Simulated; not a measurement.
MnRu:

```
CELL_PARAMETERS angstrom
2.62522 0.00000 0.00000
-1.31261 2.27351 0.00000
0.00000 0.00000 4.06551
ATOMIC_POSITIONS crystal
Ru 0.33333 0.66667 0.00000
Mn 0.66667 0.33333 0.50000
```

The cell comes from a database or a generator and needn't be the stable form of this composition.

| Quantity | Value |
| --- | --- |
| Program | unnamed code |
| Task | relaxation of cell and atoms |
| Functional | PBE |
| Potentials or basis | built-in PAW |
| Cutoff | 420 eV (not typed: the program's choice for these potentials) |
| k mesh | 12 × 12 × 7 |
| Occupations | methfessel-paxton, width 0.1 eV |
| Spin | collinear spin, random start |
| Starting moments | [-0.71, -4.58] μB |
| Hubbard terms | Mn d U = 4.8 eV, Ru d U = 0.5 eV |

At the start: volume 12.13 Å³/atom.

Q: How do energy, volume and symmetry change on relaxing?

A: It ends after 11 steps and the volume is 15.56 Å³/atom (+28.2 %); space group P-6m2 (No. 187, to 0.05 Å); moment 3.99 μB per cell.

The path:
```tsv
step	energy change (eV)	largest force (eV/Å)	volume (Å³)
1	0.0000	0.0000	24.26
2	-0.8399	0.0000	27.80
3	-1.0044	0.0000	29.97
4	-1.0195	0.0000	30.80
5	-1.0198	0.0000	30.93
6	-1.0198	0.0000	30.94
7	-1.0314	0.0000	30.94
8	-1.0318	0.0000	31.10
9	-1.0318	0.0000	31.12
10	-1.0319	0.0000	31.12
11	-1.0319	0.0000	31.12
```

Final structure:
```xyz
2
Lattice="2.8437 0.0000 0.0000 -1.4219 2.4628 0.0000 0.0000 0.0000 4.4431" Properties=species:S:1:pos:R:3 pbc="T T T"
Ru    0.0000    1.6418    0.0000
Mn    1.4219    0.8209    2.2216
```

Caveat: the magnetic or orbital state may not be the lowest; the electronic state changed during the relaxation; the volume moved by over 15 %; the plane-wave basis is chosen anew once the cell has moved, so the energies of steps on either side of that aren't comparable; the U is typed as a test and isn't derived for this compound; the starting moments weren't kept.

A run of the PBE+U cell relaxation behind this (2 atoms in its input) took 2.4 min of wall time on one thread of Intel Xeon at 2.3 GHz, with a peak memory of 0.51 GiB. The command was `dft run input.yaml --threads 1 --pin off --max-ram 3584MiB --backend cpu --events-out ev --progress --plain --runs-dir out`. The host was shared, and the program was a development build.
